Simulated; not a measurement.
# CaHg: single points about a listed cell

How do energy, forces, pressure and gap of CaHg change under random distortions, further strains and shifts, swapped elements, other functionals? Each case is one self-consistent run.

Computed with an electronic-structure code (DFT PBEsol, scalar-relativistic, plane waves, PAW, unless a step's input says otherwise).

### Step 1. The system as given

Symmetry: Pm-3m, No. 221, cubic system. The conventional cell has a = 3.755 Å, b = 3.755 Å, c = 3.755 Å, α = 90.00°, β = 90.00°, γ = 90.00°. Around Ca (site symmetry m-3m) lie 8 Hg at 3.25 Å. Around Hg (site symmetry m-3m) lie 8 Ca at 3.25 Å.

As a file:

```
Ca Hg
1.0
     3.75465    0.00000    0.00000
     0.00000    3.75465    0.00000
     0.00000    0.00000    3.75465
Ca Hg
1 1
Cartesian
  0.0000 0.0000 0.0000
  1.8773 1.8773 1.8773
```

The structure comes from the Materials Project (structure only).

### Step 2. A random distortion, cell strained

What differs from the listed cell: strain xx, yy, zz, yz, xz, xy = +4.3, +4.4, +3.7, +0.2, +0.5, -0.2 %; atoms moved by 0.25 Å root mean square, at most 0.25 Å.

File input.yaml:

```yaml
crystal:
  lattice:
    - [3.9162550174, -0.0082977868, 0.0187732734]
    - [-0.0082977868, 3.9200096721, 0.0092739971]
    - [0.0187732734, 0.0092739971, 3.895416684]
  atoms:
    - { symbol: Ca, position: [-0.005795473, -0.0102992161, 0.0655266652] }
    - { symbol: Hg, position: [0.505795473, 0.5102992161, 0.4344733348] }
basis:
  ecutwfc: 420
kpoints:
  mp_grid: { grid: [10, 10, 10] }
hamiltonian:
  xc: pbesol
scf:
  occupations: { method: gaussian, width: 0.1 }
output:
  forces: true
  stress: true
  eigenvalues: true
```

Output, shortened:

```text
Warning: RAYON_NUM_THREADS=1 ignored (pool sized by the plan → 1); use --threads N
[...]
Pseudopotentials: kind: paw
Pseudopotential: Ca, paw, valence charge 10, recommended cutoff 420 eV (normal), Ca.paw
Pseudopotential: Hg, paw, valence charge 20, recommended cutoff 420 eV (normal), Hg.paw
Functional definition: PBEsol
[...]
Crystal: 2 atoms, lattice volume = 59.800 Å³
Basis set: ecut = 420 eV, 1191 PW (Γ), exchange–correlation on 54×54×54 points (8 copies of the dense FFT grid, shifted against one another)
Bands: 19, of which v1, the nominal top of the filled ones, is band 15 counted from 1 (14 counted from 0)
Symmetry: 1 space group operations
Space group: P1 (ITA 1), of the structure as read, at distance tolerance 3.9e-5 Å
k-points: 504 of 1000 (time reversal used)
[...]
SCF iter   1: F=—  HF=-15462.697042 eV  |F-HF|=—  |Δ(HF+E_count)|=         —  Δρ=2.44e-3  dr2=4.18e-3  ethr=1.77e-3  ⟨swp⟩=6.0  Hψ=49053  notcnv=0
[...]
SCF iter   6: F=-15462.696104 eV  HF=-15462.696104 eV  |F-HF|=8.21e-9  |Δ(HF+E_count)|=   6.26e-8  Δρ=1.08e-5  dr2=8.98e-8  ethr=3.33e-10  ⟨swp⟩=4.0  Hψ=41411  notcnv=0
[...]
SCF converged after 6 iterations
Free energy (F): -15462.696104 eV
[...]
E sigma→0 (E₀):  -15462.691802 eV
Entropy (-TS):   -0.008603 eV (-4.302 meV/atom)
Fermi energy:    9.217254 eV
[...]
--- Forces (eV/Å), atoms counted from 1 ---
  atom   1  Ca     0.12005044     0.17292500    -0.61715673
  atom   2  Hg    -0.12003389    -0.17291792     0.61712574
[...]
--- Stress (GPa, compression-positive) ---
       -2.273906       0.235959      -0.463088
        0.235959      -2.322539      -0.620425
       -0.463088      -0.620425      -3.158408
  P = ⅓ Tr σ = -2.5850 GPa (-25.850 kbar)
--- Band table (eV; the first three rows and the last of 504) ---
  k-point 0: bands = ["-105.9300", "-54.3038", "-54.2968", "-54.2722", "-32.0739", "-13.1333", "-13.1249", "-13.1240", "2.0063", "2.0802", "2.3345", "2.4342", "2.4408", "2.4839", "10.5247", "11.0591", "12.9309", "12.9755", "13.3839"]
[...]
```

Run time: 59 s. Hardware: 1 thread of an Arm CPU, shared host; peak memory 0.75 GiB.

### Step 3. Functional and cell changed: r2SCAN

Against the listed cell: strain xx, yy, zz, yz, xz, xy = -3.0, -3.0, -3.0, +0.0, +0.0, +0.0 %.

File input.yaml:

```yaml
crystal:
  lattice:
    - [3.6419399465, 0.0, 0.0]
    - [0.0, 3.6419399465, 0.0]
    - [0.0, 0.0, 3.6419399465]
  atoms:
    - { symbol: Ca, position: [0.0, 0.0, 0.0] }
    - { symbol: Hg, position: [0.5, 0.5, 0.5] }
basis:
  ecutwfc: 500
kpoints:
  mp_grid: { grid: [12, 12, 12] }
hamiltonian:
  xc: r2scan
scf:
  occupations: { method: gaussian, width: 0.1 }
output:
  forces: true
  stress: true
  eigenvalues: true
```

Output, shortened:

```text
Warning: RAYON_NUM_THREADS=1 ignored (pool sized by the plan → 1); use --threads N
[...]
[... 1 set-up line as earlier in the session ...]
Pseudopotential: Ca, paw, valence charge 10, recommended cutoff 500 eV (meta_gga), Ca.paw
Pseudopotential: Hg, paw, valence charge 20, recommended cutoff 500 eV (meta_gga), Hg.paw
Functional definition: r2SCAN
[...]
Crystal: 2 atoms, lattice volume = 48.306 Å³
Basis set: ecut = 500 eV, 1237 PW (Γ), exchange–correlation on 108×108×108 points (64 copies of the dense FFT grid, shifted against one another)
Bands: 19, of which v1, the nominal top of the filled ones, is band 15 counted from 1 (14 counted from 0)
Symmetry: 48 space group operations
Space group: Pm-3m (ITA 221), of the structure as read, at distance tolerance 3.6e-5 Å
k-points: 84 of 1728
[...]
SCF iter   1: F=—  HF=-15650.586554 eV  |F-HF|=—  |Δ(HF+E_count)|=         —  Δρ=7.23e-3  dr2=3.19e-2  dr2_τ=7.09e-3  ethr=1.77e-3  ⟨swp⟩=6.3  Hψ=8287  notcnv=0
[...]
SCF iter   7: F=-15650.641977 eV  HF=-15650.641977 eV  |F-HF|=2.92e-8  |Δ(HF+E_count)|=   2.01e-7  Δρ=5.76e-6  dr2=1.58e-8  dr2_τ=8.99e-10  ethr=3.21e-10  ⟨swp⟩=3.0  Hψ=6130  notcnv=0
[...]
SCF converged after 7 iterations
Free energy (F): -15650.641977 eV
[...]
E sigma→0 (E₀):  -15650.639546 eV
Entropy (-TS):   -0.004862 eV (-2.431 meV/atom)
Fermi energy:    12.401834 eV
[...]
--- Forces (eV/Å), atoms counted from 1 ---
  atom   1  Ca    -0.00000000     0.00000000     0.00000000
  atom   2  Hg     0.00000000    -0.00000000    -0.00000000
[...]
--- Stress (GPa, compression-positive) ---
        4.701232      -0.000000       0.000000
        0.000000       4.701232       0.000000
        0.000000       0.000000       4.701232
  P = ⅓ Tr σ = 4.7012 GPa (47.012 kbar)
--- Band table (eV; the first three rows and the last of 84) ---
  k-point 0: bands = ["-105.6046", "-53.3877", "-53.3877", "-53.3877", "-30.5907", "-10.6821", "-10.6821", "-10.6821", "4.1387", "4.1387", "4.2057", "4.7954", "4.7954", "4.7954", "14.4878", "14.4878", "17.3510", "17.3510", "17.3510"]
[...]
```

It took 14 s on 1 thread of an Arm CPU, shared host; peak memory 0.43 GiB.

### Step 4. Another functional, on a distorted cell: r2SCAN

What differs from the listed cell: strain xx, yy, zz, yz, xz, xy = +1.2, +1.2, +1.2, +0.0, +0.0, +0.0 %.

input.yaml, as its differences from that of step 3:

```diff
@@ -2,5 +2,5 @@
   lattice:
-    - [3.6419399465, 0.0, 0.0]
-    - [0.0, 3.6419399465, 0.0]
-    - [0.0, 0.0, 3.6419399465]
+    - [3.7983213139, 0.0, 0.0]
+    - [0.0, 3.7983213139, 0.0]
+    - [0.0, 0.0, 3.7983213139]
   atoms:
```

Output, shortened:

```text
Warning: RAYON_NUM_THREADS=1 ignored (pool sized by the plan → 1); use --threads N
[...]
[... 4 set-up lines as earlier in the session ...]
[...]
Crystal: 2 atoms, lattice volume = 54.799 Å³
Basis set: ecut = 500 eV, 1357 PW (Γ), exchange–correlation on 120×120×120 points (64 copies of the dense FFT grid, shifted against one another)
Bands: 19, of which v1, the nominal top of the filled ones, is band 15 counted from 1 (14 counted from 0)
[... 1 set-up line as earlier in the session ...]
Space group: Pm-3m (ITA 221), of the structure as read, at distance tolerance 3.8e-5 Å
k-points: 84 of 1728
[...]
SCF iter   1: F=—  HF=-15650.659349 eV  |F-HF|=—  |Δ(HF+E_count)|=         —  Δρ=7.39e-3  dr2=4.23e-2  dr2_τ=5.34e-3  ethr=1.77e-3  ⟨swp⟩=6.2  Hψ=8169  notcnv=0
[...]
SCF iter   7: F=-15650.695843 eV  HF=-15650.695843 eV  |F-HF|=9.74e-8  |Δ(HF+E_count)|=   5.17e-7  Δρ=8.66e-6  dr2=4.18e-8  dr2_τ=1.85e-9  ethr=3.33e-10  ⟨swp⟩=7.2  Hψ=7051  notcnv=0
[...]
SCF converged after 7 iterations
Free energy (F): -15650.695843 eV
[...]
E sigma→0 (E₀):  -15650.692472 eV
Entropy (-TS):   -0.006742 eV (-3.371 meV/atom)
Fermi energy:    10.624393 eV
[...]
--- Forces (eV/Å), atoms counted from 1 ---
  atom   1  Ca    -0.00000000     0.00000000    -0.00000000
  atom   2  Hg     0.00000000    -0.00000000     0.00000000
[...]
--- Stress (GPa, compression-positive) ---
       -1.325430       0.000000       0.000000
        0.000000      -1.325430       0.000000
       -0.000000       0.000000      -1.325430
  P = ⅓ Tr σ = -1.3254 GPa (-13.254 kbar)
--- Band table (eV; the first three rows and the last of 84) ---
  k-point 0: bands = ["-107.1526", "-54.9399", "-54.9399", "-54.9399", "-32.7225", "-12.8054", "-12.8054", "-12.8054", "2.7517", "2.7517", "2.9932", "3.2308", "3.2308", "3.2308", "12.6005", "12.6005", "15.0832", "15.0832", "15.0832"]
[...]
```

Run time: 13 s. Hardware: 1 thread of an Arm CPU, shared host; peak memory 0.49 GiB.

### Step 5. Functional and cell changed: r2SCAN

What differs from the listed cell: strain xx, yy, zz, yz, xz, xy = +3.3, +3.3, +3.3, +0.0, +0.0, +0.0 %.

input.yaml, as its differences from that of step 4:

```diff
@@ -2,5 +2,5 @@
   lattice:
-    - [3.7983213139, 0.0, 0.0]
-    - [0.0, 3.7983213139, 0.0]
-    - [0.0, 0.0, 3.7983213139]
+    - [3.8769813295, 0.0, 0.0]
+    - [0.0, 3.8769813295, 0.0]
+    - [0.0, 0.0, 3.8769813295]
   atoms:
```

Output, shortened:

```text
Warning: RAYON_NUM_THREADS=1 ignored (pool sized by the plan → 1); use --threads N
[...]
[... 4 set-up lines as earlier in the session ...]
[...]
Crystal: 2 atoms, lattice volume = 58.275 Å³
Basis set: ecut = 500 eV, 1419 PW (Γ), exchange–correlation on 120×120×120 points (64 copies of the dense FFT grid, shifted against one another)
Bands: 19, of which v1, the nominal top of the filled ones, is band 15 counted from 1 (14 counted from 0)
[... 1 set-up line as earlier in the session ...]
Space group: Pm-3m (ITA 221), of the structure as read, at distance tolerance 3.9e-5 Å
k-points: 84 of 1728
[...]
SCF iter   1: F=—  HF=-15650.617398 eV  |F-HF|=—  |Δ(HF+E_count)|=         —  Δρ=7.40e-3  dr2=4.68e-2  dr2_τ=4.80e-3  ethr=1.77e-3  ⟨swp⟩=6.3  Hψ=8129  notcnv=0
[...]
SCF iter   7: F=-15650.645790 eV  HF=-15650.645790 eV  |F-HF|=1.30e-7  |Δ(HF+E_count)|=   6.61e-7  Δρ=9.18e-6  dr2=5.09e-8  dr2_τ=2.16e-9  ethr=3.33e-10  ⟨swp⟩=7.2  Hψ=7284  notcnv=0
[...]
SCF converged after 7 iterations
Free energy (F): -15650.645790 eV
[...]
E sigma→0 (E₀):  -15650.642625 eV
Entropy (-TS):   -0.006329 eV (-3.165 meV/atom)
Fermi energy:    9.840669 eV
[...]
--- Forces (eV/Å), atoms counted from 1 ---
  atom   1  Ca    -0.00000000     0.00000000    -0.00000000
  atom   2  Hg     0.00000000    -0.00000000    -0.00000000
[...]
--- Stress (GPa, compression-positive) ---
       -3.175557      -0.000000       0.000000
       -0.000000      -3.175557       0.000000
        0.000000       0.000000      -3.175557
  P = ⅓ Tr σ = -3.1756 GPa (-31.756 kbar)
--- Band table (eV; the first three rows and the last of 84) ---
  k-point 0: bands = ["-107.8408", "-55.6307", "-55.6307", "-55.6307", "-33.6924", "-13.7701", "-13.7701", "-13.7701", "2.1250", "2.1250", "2.4678", "2.5335", "2.5335", "2.5335", "11.7523", "11.7523", "14.0820", "14.0820", "14.0820"]
[...]
```

Run time: 14 s. Hardware: 1 thread of an Arm CPU, shared host; peak memory 0.49 GiB.

### Step 6. A random distortion, cell strained

Against the listed cell: strain xx, yy, zz, yz, xz, xy = -2.7, -2.2, -3.2, +0.4, -0.2, -0.1 %; atoms moved by 0.25 Å root mean square, at most 0.25 Å.

File input.yaml:

```yaml
crystal:
  lattice:
    - [3.6530537244, -0.002402979, -0.0082977868]
    - [-0.002402979, 3.6726154752, 0.014004862]
    - [-0.0082977868, 0.014004862, 3.6358198594]
  atoms:
    - { symbol: Ca, position: [0.0665493957, -0.0005113653, -0.002104055] }
    - { symbol: Hg, position: [0.4334506043, 0.5005113653, 0.502104055] }
basis:
  ecutwfc: 420
kpoints:
  mp_grid: { grid: [10, 10, 10] }
hamiltonian:
  xc: pbesol
scf:
  occupations: { method: gaussian, width: 0.1 }
output:
  forces: true
  stress: true
  eigenvalues: true
```

Output, shortened:

```text
Warning: RAYON_NUM_THREADS=1 ignored (pool sized by the plan → 1); use --threads N
[...]
[... 4 set-up lines as earlier in the session ...]
[...]
Crystal: 2 atoms, lattice volume = 48.778 Å³
Basis set: ecut = 420 eV, 943 PW (Γ), exchange–correlation on 50×50×50 points (8 copies of the dense FFT grid, shifted against one another)
Bands: 19, of which v1, the nominal top of the filled ones, is band 15 counted from 1 (14 counted from 0)
[... 1 set-up line as earlier in the session ...]
Space group: P1 (ITA 1), of the structure as read, at distance tolerance 3.7e-5 Å
k-points: 504 of 1000 (time reversal used)
[...]
SCF iter   1: F=—  HF=-15462.644490 eV  |F-HF|=—  |Δ(HF+E_count)|=         —  Δρ=3.66e-3  dr2=7.27e-3  ethr=1.77e-3  ⟨swp⟩=6.1  Hψ=50120  notcnv=0
[...]
SCF iter   6: F=-15462.641858 eV  HF=-15462.641858 eV  |F-HF|=2.25e-9  |Δ(HF+E_count)|=   2.15e-8  Δρ=1.19e-5  dr2=8.33e-8  ethr=3.33e-10  ⟨swp⟩=3.8  Hψ=38673  notcnv=0
[...]
SCF converged after 6 iterations
Free energy (F): -15462.641858 eV
[...]
E sigma→0 (E₀):  -15462.639298 eV
Entropy (-TS):   -0.005121 eV (-2.561 meV/atom)
Fermi energy:    11.922372 eV
[...]
--- Forces (eV/Å), atoms counted from 1 ---
  atom   1  Ca    -1.34452322     0.00812518     0.04130785
  atom   2  Hg     1.34439002    -0.00812823    -0.04131506
[...]
--- Stress (GPa, compression-positive) ---
        3.344302      -0.004967      -0.061838
       -0.004967       7.095697      -0.431553
       -0.061838      -0.431553       7.336674
  P = ⅓ Tr σ = 5.9256 GPa (59.256 kbar)
--- Band table (eV; the first three rows and the last of 504) ---
  k-point 0: bands = ["-103.5548", "-51.9274", "-51.9207", "-51.8910", "-28.7865", "-9.8669", "-9.8599", "-9.8581", "4.1311", "4.2647", "4.3714", "4.7101", "4.8449", "4.8643", "13.2088", "13.9773", "16.2596", "16.3733", "16.8388"]
[...]
```

It took 45 s on 1 thread of an Arm CPU, shared host; peak memory 0.67 GiB.

### Step 7. A change within the space group

What differs from the listed cell: strain xx, yy, zz, yz, xz, xy = +3.3, +3.3, +3.3, +0.0, +0.0, +0.0 %.

File input.yaml:

```yaml
crystal:
  lattice:
    - [3.8803229721, 0.0, 0.0]
    - [0.0, 3.8803229721, 0.0]
    - [0.0, 0.0, 3.8803229721]
  atoms:
    - { symbol: Ca, position: [0.0, 0.0, 0.0] }
    - { symbol: Hg, position: [0.5, 0.5, 0.5] }
basis:
  ecutwfc: 420
kpoints:
  mp_grid: { grid: [12, 12, 12] }
hamiltonian:
  xc: pbesol
scf:
  occupations: { method: gaussian, width: 0.1 }
output:
  forces: true
  stress: true
  eigenvalues: true
```

Output, shortened:

```text
Warning: RAYON_NUM_THREADS=1 ignored (pool sized by the plan → 1); use --threads N
[...]
[... 4 set-up lines as earlier in the session ...]
[...]
Crystal: 2 atoms, lattice volume = 58.426 Å³
Basis set: ecut = 420 eV, 1189 PW (Γ), exchange–correlation on 54×54×54 points (8 copies of the dense FFT grid, shifted against one another)
Bands: 19, of which v1, the nominal top of the filled ones, is band 15 counted from 1 (14 counted from 0)
[... 2 set-up lines as earlier in the session ...]
k-points: 84 of 1728
[...]
SCF iter   1: F=—  HF=-15462.881563 eV  |F-HF|=—  |Δ(HF+E_count)|=         —  Δρ=2.42e-3  dr2=4.21e-3  ethr=1.77e-3  ⟨swp⟩=5.8  Hψ=7777  notcnv=0
[...]
SCF iter   6: F=-15462.880557 eV  HF=-15462.880557 eV  |F-HF|=7.65e-9  |Δ(HF+E_count)|=   4.15e-8  Δρ=8.72e-6  dr2=5.25e-8  ethr=3.33e-10  ⟨swp⟩=6.2  Hψ=6850  notcnv=0
[...]
SCF converged after 6 iterations
Free energy (F): -15462.880557 eV
[...]
E sigma→0 (E₀):  -15462.877351 eV
Entropy (-TS):   -0.006412 eV (-3.206 meV/atom)
Fermi energy:    9.652122 eV
[...]
--- Forces (eV/Å), atoms counted from 1 ---
  atom   1  Ca     0.00000000    -0.00000000     0.00000000
  atom   2  Hg     0.00000000     0.00000000     0.00000000
[...]
--- Stress (GPa, compression-positive) ---
       -3.965689       0.000000       0.000000
        0.000000      -3.965689       0.000000
       -0.000000       0.000000      -3.965689
  P = ⅓ Tr σ = -3.9657 GPa (-39.657 kbar)
--- Band table (eV; the first three rows and the last of 84) ---
  k-point 0: bands = ["-105.5519", "-53.9117", "-53.9117", "-53.9117", "-31.8096", "-12.8500", "-12.8500", "-12.8500", "2.4145", "2.4145", "2.6977", "2.7963", "2.7963", "2.7963", "11.3176", "11.3176", "13.7179", "13.7179", "13.7179"]
[...]
```

It took 4.8 s on 1 thread of an Arm CPU, shared host; peak memory 0.35 GiB.

### Step 8. One element swapped, cell strained: Hg → Zn, first probe

What differs from the listed cell: Zn takes all sites of Hg, and lengths are scaled by 0.981 as a first guess of the size; strain xx, yy, zz, yz, xz, xy = +2.1, +2.1, +2.1, +0.0, +0.0, +0.0 %.

File input.yaml:

```yaml
crystal:
  lattice:
    - [3.7573143896, 0.0, 0.0]
    - [0.0, 3.7573143896, 0.0]
    - [0.0, 0.0, 3.7573143896]
  atoms:
    - { symbol: Ca, position: [0.0, 0.0, 0.0] }
    - { symbol: Zn, position: [0.5, 0.5, 0.5] }
basis:
  ecutwfc: 420
kpoints:
  mp_grid: { grid: [6, 6, 6] }
hamiltonian:
  xc: pbesol
scf:
  occupations: { method: gaussian, width: 0.1 }
output:
  forces: true
  stress: true
  eigenvalues: true
```

Output, shortened:

```text
[...]
SCF converged after 6 iterations
Free energy (F): -5074.977557 eV
[...]
E sigma→0 (E₀):  -5074.970327 eV
Entropy (-TS):   -0.014461 eV (-7.230 meV/atom)
Fermi energy:    6.706787 eV
[...]
--- Forces (eV/Å), atoms counted from 1 ---
  atom   1  Ca     0.00000000     0.00000000     0.00000000
  atom   2  Zn    -0.00000000     0.00000000     0.00000000
[...]
--- Stress (GPa, compression-positive) ---
       -3.160968      -0.000000       0.000000
       -0.000000      -3.160968       0.000000
        0.000000       0.000000      -3.160968
  P = ⅓ Tr σ = -3.1610 GPa (-31.610 kbar)
--- Band table (eV; the first three rows and the last of 20) ---
  k-point 0: bands = ["-34.3940", "-15.4321", "-15.4321", "-15.4321", "-0.2121", "-0.2121", "-0.0910", "-0.0910", "-0.0910", "0.4923", "8.1741", "8.1741", "10.9262", "10.9262", "10.9262"]
[...]
```

Wall time 1.3 s (1 thread of an Arm CPU, shared host); peak memory 0.29 GiB.

### Step 9. One element swapped, cell strained: Hg → Zn

input.yaml, as its differences from that of step 8:

```diff
@@ -11,3 +11,3 @@
 kpoints:
-  mp_grid: { grid: [6, 6, 6] }
+  mp_grid: { grid: [12, 12, 12] }
 hamiltonian:
@@ -20 +20,2 @@
   eigenvalues: true
+  populations: true
```

Output, shortened:

```text
Warning: RAYON_NUM_THREADS=1 ignored (pool sized by the plan → 1); use --threads N
[...]
[... 2 set-up lines as earlier in the session ...]
Pseudopotential: Zn, paw, valence charge 12, recommended cutoff 420 eV (normal), Zn.paw
[... 1 set-up line as earlier in the session ...]
[...]
Crystal: 2 atoms, lattice volume = 53.044 Å³
Basis set: ecut = 420 eV, 1021 PW (Γ), exchange–correlation on 54×54×54 points (8 copies of the dense FFT grid, shifted against one another)
Bands: 15, of which v1, the nominal top of the filled ones, is band 11 counted from 1 (10 counted from 0)
[... 2 set-up lines as earlier in the session ...]
k-points: 84 of 1728
[...]
SCF iter   1: F=—  HF=-5074.988813 eV  |F-HF|=—  |Δ(HF+E_count)|=         —  Δρ=2.88e-3  dr2=3.54e-3  ethr=1.77e-3  ⟨swp⟩=6.0  Hψ=7294  notcnv=0
[...]
SCF converged after 6 iterations
Free energy (F): -5074.987445 eV
[...]
E sigma→0 (E₀):  -5074.983856 eV
Entropy (-TS):   -0.007177 eV (-3.589 meV/atom)
Fermi energy:    6.716626 eV
[...]
--- Forces (eV/Å), atoms counted from 1 ---
  atom   1  Ca    -0.00000000    -0.00000000     0.00000000
  atom   2  Zn     0.00000000    -0.00000000     0.00000000
[...]
--- Stress (GPa, compression-positive) ---
       -3.423129       0.000000       0.000000
        0.000000      -3.423129       0.000000
        0.000000       0.000000      -3.423129
  P = ⅓ Tr σ = -3.4231 GPa (-34.231 kbar)
--- Band table (eV; the first three rows and the last of 84) ---
  k-point 0: bands = ["-34.4123", "-15.4495", "-15.4495", "-15.4495", "-0.2233", "-0.2233", "-0.1029", "-0.1029", "-0.1029", "0.4925", "8.1674", "8.1674", "10.9263", "10.9263", "10.9263"]
[...]
--- Löwdin populations: 2 sites ---
  site symbol       q [e]
     0     Ca      9.2496
     1     Zn     11.6348
  spilling = 0.050706 (of n_electrons = 22.000000)
```

Run time: 5.1 s. Hardware: 1 thread of an Arm CPU, shared host; peak memory 0.33 GiB.

Site by site:

```csv
atom,Löwdin electrons
Ca1,9.25
Zn2,11.63
```

The Löwdin counts miss 1.12 of the 22 electrons, which the atomic orbitals do not span, so they are no charges.

### Step 10. Results

| step | case | energy (meV/atom) | pressure (GPa) | largest force (eV/Å) | gap on the mesh (eV) |
| --- | --- | --- | --- | --- | --- |
| 2 | a random distortion, cell strained | +0.0 | -2.6 | 0.65 | 0.00 |
| 3 | functional and cell changed: r2SCAN | n/a | 4.7 | 0.00 | 0.00 |
| 4 | another functional, on a distorted cell: r2SCAN | n/a | -1.3 | 0.00 | 0.00 |
| 5 | functional and cell changed: r2SCAN | n/a | -3.2 | 0.00 | 0.00 |
| 6 | a random distortion, cell strained | +26.3 | 5.9 | 1.35 | 0.00 |
| 7 | a change within the space group | -92.8* | -4.0 | 0.00 | 0.00 |
| 9 | one element swapped, cell strained: Hg → Zn | n/a | -3.4 | 0.00 | 0.00 |

Energies are counted from step 2, with the smearing taken to zero; a star marks another k mesh, which can shift energies by itself, so starred rows don't rank against the others. Other atoms or functionals have another zero of energy (n/a). A gap of 0.00 means none on the mesh at this level.

**Reading.** Among the distorted cells of the listed formula and level the largest force, 1.35 eV/Å, comes in step 6, shared by 2 atoms. The distorted cells of the listed formula and level show no gap on the mesh. The runs treat Hg without spin-orbit coupling.
